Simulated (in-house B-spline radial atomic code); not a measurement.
# Bk⁷⁰⁺: excited configurations

How much energy does it take to promote electrons of Bk⁷⁰⁺ to other shells? Each configuration is solved by itself and compared with the reference.

Program: in-house B-spline radial atomic code version 1. Level of theory: Dirac-Hartree-Fock, average of configuration, Fermi nucleus, basis-set limit. These are calculated values, not measurements, unless marked.

## (1) What is computed

* element: berkelium (Z = 97)
* charge: +70
* electrons: 27
* configuration: [Ar] 3d9
* Hamiltonian: Dirac-Coulomb
* nucleus: Fermi, rms radius 5.815 fm

Outer shells as boxes (Hund's rule):

[Ar] 3d9
```
[Ar] core
3d [↑↓][↑↓][↑↓][↑↓][↑ ]
```

The boxes draw the filling by Hund's rule, which heavy ions in jj coupling don't follow; these runs average over all states of the configuration.

Settings of the run:

```ini
Z = 97
electrons = 27.0
configuration = [Ar] 3d9
hamiltonian = dirac
method = hf
spin_polarised = False
nucleus = fermi
rms_radius = 5.815319278795736
mass_number = 247
atomic_mass = 247.070305889
speed_of_light = 137.035999084
```

From the earlier run of the reference: total energy -27402.565077 hartree. Levels, eight at most:

| orbital | occupation | energy (eV) | <r> (bohr) |
| --- | --- | --- | --- |
| 2s1/2 | 2 | -30281.7 | 0.05184 |
| 2p1/2 | 2 | -29424.7 | 0.04168 |
| 2p3/2 | 4 | -24386.8 | 0.05248 |
| 3s1/2 | 2 | -11113.0 | 0.1325 |
| 3p1/2 | 2 | -10738.9 | 0.1239 |
| 3p3/2 | 4 | -9483.18 | 0.1414 |
| 3d3/2 | 3.6 | -8942.53 | 0.1212 |
| 3d5/2 | 5.4 | -8692.01 | 0.1263 |

## (2) Run with [Ar] 3d8 5d1

Changes to the settings of step 1:

```diff
@@ -2,3 +2,3 @@
 electrons = 27.0
-configuration = [Ar] 3d9
+configuration = [Ar] 3d8 5d1
 hamiltonian = dirac
```

Main fields of the result record, rounded:

```text
{
  "status": "converged",
  "iterations": 7,
  "energy [hartree]": {"total": -27188.3093277, "kinetic": 35255.5500537, "nuclear": -65741.5102593, "coulomb": 3612.34160642, "exact_exchange": -314.690728599},
  "breit [hartree]": {"gaunt": 45.79532, "retardation": -4.527208, "frequency_dependence": -1.249199},
  "qed [hartree]": {"self_energy": 42.25156, "uehling": -11.503, "wichmann_kroll": 0.648538},
  "recoil [hartree]": 0.03676854,
  "total_with_corrections [hartree]": -27116.8565467,
  "orbitals [hartree, bohr; first row names the columns]": [
    ["name", "occ", "eps", "<r>"],
    ["1s1/2", 2.0, -5058.9683, 0.012599],
    ["2s1/2", 2.0, -1118.3183, 0.051821],
    ["2p1/2", 2.0, -1086.905, 0.041662],
    ["2p3/2", 4.0, -901.6402, 0.052437],
    ["3s1/2", 2.0, -412.12531, 0.13216],
    ["3p1/2", 2.0, -398.48875, 0.12348],
    ["3p3/2", 4.0, -351.99808, 0.14087],
    ["3d3/2", 3.2, -332.8044, 0.12059],
    ["3d5/2", 4.8, -323.50078, 0.12569],
    ["5d3/2", 0.4, -109.71882, 0.44288],
    ["5d5/2", 0.6, -108.04736, 0.45059]
  ],
  "sum_r [bohr^k]": {"-1": 677.97, "1": 2.933369, "2": 0.5623253},
  "energy_minus_base [hartree]": 214.255749,
  "energy_minus_base_with_corrections [hartree]": 213.936228
}
```

Wall time 0.35 s (1 thread, shared host).

energy_minus_base is the energy less that of the reference run.

## (3) [Ne] 3s2 3p5 3d9 4s1

Changes to the settings of step 2:

```diff
@@ -2,3 +2,3 @@
 electrons = 27.0
-configuration = [Ar] 3d8 5d1
+configuration = [Ne] 3s2 3p5 3d9 4s1
 hamiltonian = dirac
```

Result record:

```text
{
  "status": "converged",
  "iterations": 7,
  "energy [hartree]": {"total": -27244.4879693, "kinetic": 35310.0567706, "nuclear": -65900.1365967, "coulomb": 3659.4861609, "exact_exchange": -313.89430402},
  "breit [hartree]": {"gaunt": 45.59024, "retardation": -4.495804, "frequency_dependence": -1.211306},
  "qed [hartree]": {"self_energy": 42.38532, "uehling": -11.55708, "wichmann_kroll": 0.6511276},
  "recoil [hartree]": 0.03696254,
  "total_with_corrections [hartree]": -27173.0885054,
  "orbitals [hartree, bohr; first row names the columns]": [
    ["name", "occ", "eps", "<r>"],
    ["1s1/2", 2.0, -5057.6717, 0.012598],
    ["2s1/2", 2.0, -1116.3429, 0.051814],
    ["2p1/2", 2.0, -1084.8875, 0.041689],
    ["2p3/2", 4.0, -899.55572, 0.052486],
    ["3s1/2", 2.0, -410.17788, 0.13225],
    ["3p1/2", 1.6667, -396.8598, 0.12355],
    ["3p3/2", 3.3333, -350.51734, 0.14097],
    ["3d3/2", 3.6, -330.77292, 0.12077],
    ["3d5/2", 5.4, -321.51914, 0.12589],
    ["4s1/2", 1.0, -205.70321, 0.25913]
  ],
  "sum_r [bohr^k]": {"-1": 679.6066, "1": 2.736179, "2": 0.4078445},
  "energy_minus_base [hartree]": 158.077108,
  "energy_minus_base_with_corrections [hartree]": 157.70427
}
```

It took 0.35 s on 1 thread, shared host.

Radial density 4πr²n(r) and radial functions P(r) = rR(r):

| r (bohr) | 4πr²n | 3p3/2 | 3d5/2 | 4s1/2 |
| --- | --- | --- | --- | --- |
| 0.00103 | 31.60 | 0.0156 | 0.0001 | 0.4068 |
| 0.00147 | 48.21 | 0.0297 | 0.0002 | 0.4950 |
| 0.00210 | 70.81 | 0.0562 | 0.0006 | 0.5864 |
| 0.00300 | 98.57 | 0.1047 | 0.0018 | 0.6663 |
| 0.00429 | 127.4 | 0.1916 | 0.0049 | 0.7085 |
| 0.00612 | 148.6 | 0.3398 | 0.0130 | 0.6714 |
| 0.00875 | 152.6 | 0.5806 | 0.0338 | 0.5002 |
| 0.0125 | 139.1 | 0.9329 | 0.0853 | 0.1487 |
| 0.0179 | 129.6 | 1.3718 | 0.2060 | -0.3726 |
| 0.0255 | 150.2 | 1.7385 | 0.4593 | -0.8863 |
| 0.0365 | 179.9 | 1.7049 | 0.9415 | -1.0283 |
| 0.0522 | 161.2 | 0.8381 | 1.6881 | -0.3776 |
| 0.0745 | 131.2 | -0.8922 | 2.5162 | 0.8872 |
| 0.107 | 145.8 | -2.5908 | 2.9197 | 1.4756 |
| 0.152 | 103.7 | -2.7943 | 2.3909 | 0.0847 |
| 0.217 | 29.79 | -1.5350 | 1.2018 | -2.0283 |
| 0.311 | 5.589 | -0.3698 | 0.2958 | -2.0524 |
| 0.444 | 0.4538 | -0.0305 | 0.0271 | -0.6657 |
| 0.635 | 0.003481 | -0.0005 | 0.0006 | -0.0589 |
| 0.907 | 8.830e-07 | 0.0000 | 0.0000 | -0.0009 |

On the record's full grid the radial density has clear maxima near r = 0.0073, 0.036, 0.11 bohr.

## (4) Run with [Ne] 3s2 3p5 3d9 4f1

Changes to the settings of step 3:

```diff
@@ -2,3 +2,3 @@
 electrons = 27.0
-configuration = [Ne] 3s2 3p5 3d9 4s1
+configuration = [Ne] 3s2 3p5 3d9 4f1
 hamiltonian = dirac
```

Result record:

```text
{
  "status": "converged",
  "iterations": 8,
  "energy [hartree]": {"total": -27201.8158849, "kinetic": 35206.5752287, "nuclear": -65755.8278722, "coulomb": 3661.07186966, "exact_exchange": -313.635111016},
  "breit [hartree]": {"gaunt": 45.39936, "retardation": -4.478526, "frequency_dependence": -1.214976},
  "qed [hartree]": {"self_energy": 42.14301, "uehling": -11.48998, "wichmann_kroll": 0.6475949},
  "recoil [hartree]": 0.03668764,
  "total_with_corrections [hartree]": -27130.7727083,
  "orbitals [hartree, bohr; first row names the columns]": [
    ["name", "occ", "eps", "<r>"],
    ["1s1/2", 2.0, -5058.3005, 0.012598],
    ["2s1/2", 2.0, -1116.361, 0.051808],
    ["2p1/2", 2.0, -1085.0913, 0.041678],
    ["2p3/2", 4.0, -899.64103, 0.052472],
    ["3s1/2", 2.0, -409.79752, 0.13227],
    ["3p1/2", 1.6667, -396.61667, 0.12354],
    ["3p3/2", 3.3333, -350.26198, 0.14096],
    ["3d3/2", 3.6, -330.5719, 0.12077],
    ["3d5/2", 5.4, -321.3069, 0.12589],
    ["4f5/2", 0.42857, -163.66398, 0.23726],
    ["4f7/2", 0.57143, -162.55555, 0.24011]
  ],
  "sum_r [bohr^k]": {"-1": 678.1175, "1": 2.715829, "2": 0.3958868},
  "energy_minus_base [hartree]": 200.749192,
  "energy_minus_base_with_corrections [hartree]": 200.020067
}
```

Run time: 0.51 s. Hardware: 1 thread, shared host.

## (5) [Ne] 3s2 3p5 3d9 6g1

Changes to the settings of step 4:

```diff
@@ -2,3 +2,3 @@
 electrons = 27.0
-configuration = [Ne] 3s2 3p5 3d9 4f1
+configuration = [Ne] 3s2 3p5 3d9 6g1
 hamiltonian = dirac
```

Result record:

```text
{
  "status": "converged",
  "iterations": 7,
  "energy [hartree]": {"total": -27109.3573981, "kinetic": 35113.7084785, "nuclear": -65506.0988844, "coulomb": 3595.27308399, "exact_exchange": -312.240076163},
  "breit [hartree]": {"gaunt": 45.33465, "retardation": -4.461978, "frequency_dependence": -1.215442},
  "qed [hartree]": {"self_energy": 42.14677, "uehling": -11.49072, "wichmann_kroll": 0.6476364},
  "recoil [hartree]": 0.03676105,
  "total_with_corrections [hartree]": -27038.3597145,
  "orbitals [hartree, bohr; first row names the columns]": [
    ["name", "occ", "eps", "<r>"],
    ["1s1/2", 2.0, -5060.8885, 0.012598],
    ["2s1/2", 2.0, -1118.9741, 0.051808],
    ["2p1/2", 2.0, -1087.6999, 0.041678],
    ["2p3/2", 4.0, -902.2529, 0.052471],
    ["3s1/2", 2.0, -412.20054, 0.13217],
    ["3p1/2", 1.6667, -399.04686, 0.12344],
    ["3p3/2", 3.3333, -352.60107, 0.14079],
    ["3d3/2", 3.6, -332.99408, 0.12062],
    ["3d5/2", 5.4, -323.70932, 0.12572],
    ["6g7/2", 0.44444, -70.653723, 0.61071],
    ["6g9/2", 0.55556, -70.490145, 0.61274]
  ],
  "sum_r [bohr^k]": {"-1": 675.543, "1": 3.086405, "2": 0.7533178},
  "energy_minus_base [hartree]": 293.207679,
  "energy_minus_base_with_corrections [hartree]": 292.433061
}
```

Wall time 0.47 s (1 thread, shared host).

## (6) Run with [Ar] 3d8 4f1

Changes to the settings of step 5:

```diff
@@ -2,3 +2,3 @@
 electrons = 27.0
-configuration = [Ne] 3s2 3p5 3d9 6g1
+configuration = [Ar] 3d8 4f1
 hamiltonian = dirac
```

Result record:

```text
{
  "status": "converged",
  "iterations": 7,
  "energy [hartree]": {"total": -27242.6604034, "kinetic": 35307.7577332, "nuclear": -65891.1434795, "coulomb": 3656.37123107, "exact_exchange": -315.645888174},
  "breit [hartree]": {"gaunt": 45.78423, "retardation": -4.527937, "frequency_dependence": -1.24842},
  "qed [hartree]": {"self_energy": 42.24785, "uehling": -11.50292, "wichmann_kroll": 0.6485331},
  "recoil [hartree]": 0.0367652,
  "total_with_corrections [hartree]": -27171.2223038,
  "orbitals [hartree, bohr; first row names the columns]": [
    ["name", "occ", "eps", "<r>"],
    ["1s1/2", 2.0, -5057.4218, 0.012599],
    ["2s1/2", 2.0, -1116.6663, 0.051817],
    ["2p1/2", 2.0, -1085.2827, 0.041658],
    ["2p3/2", 4.0, -899.98349, 0.052432],
    ["3s1/2", 2.0, -410.43209, 0.13221],
    ["3p1/2", 2.0, -396.79265, 0.12353],
    ["3p3/2", 4.0, -350.34779, 0.14096],
    ["3d3/2", 3.2, -331.12183, 0.12068],
    ["3d5/2", 4.8, -321.82386, 0.1258],
    ["4f5/2", 0.42857, -163.70844, 0.23714],
    ["4f7/2", 0.57143, -162.59871, 0.24]
  ],
  "sum_r [bohr^k]": {"-1": 679.5127, "1": 2.726002, "2": 0.3990546},
  "energy_minus_base [hartree]": 159.904673,
  "energy_minus_base_with_corrections [hartree]": 159.570471
}
```

Run time: 0.42 s. Hardware: 1 thread, shared host.

## (7) Energies above the reference

| net move | configuration | energy above the reference (eV) | with Breit, QED, recoil (eV) | largest <r> (bohr) |
| --- | --- | --- | --- | --- |
| 3p → 4s | [Ne] 3s2 3p5 3d9 4s1 | 4301.50 | 4291.35 | 0.259 |
| 3d → 4f | [Ar] 3d8 4f1 | 4351.23 | 4342.13 | 0.240 |
| 3p → 4f | [Ne] 3s2 3p5 3d9 4f1 | 5462.66 | 5442.82 | 0.240 |
| 3d → 5d | [Ar] 3d8 5d1 | 5830.20 | 5821.50 | 0.451 |
| 3p → 6g | [Ne] 3s2 3p5 3d9 6g1 | 7978.59 | 7957.51 | 0.613 |

Quantum defects of the promoted electron, δ = n − ζ/√(−2ε) with ζ = 71 and ε its orbital energy in hartree:

| promotion | δ |
| --- | --- |
| 3p → 4s | 0.500 |
| 3d → 4f | 0.069 |
| 3p → 4f | 0.068 |
| 3d → 5d | 0.185 |
| 3p → 6g | 0.023 |

The lowest of them is 3p → 4s at 4301.50 eV and the highest 3p → 6g at 7978.59 eV. Of those tabulated, the defect is largest for 4s (0.50) and least for 6g (0.02); at this charge much of the defect is relativistic. Two partly filled shells share a symmetry and can mix in the average, which may lower the energy, for: 3d → 5d. These are averages over configurations, without correlation, not spectroscopic levels.
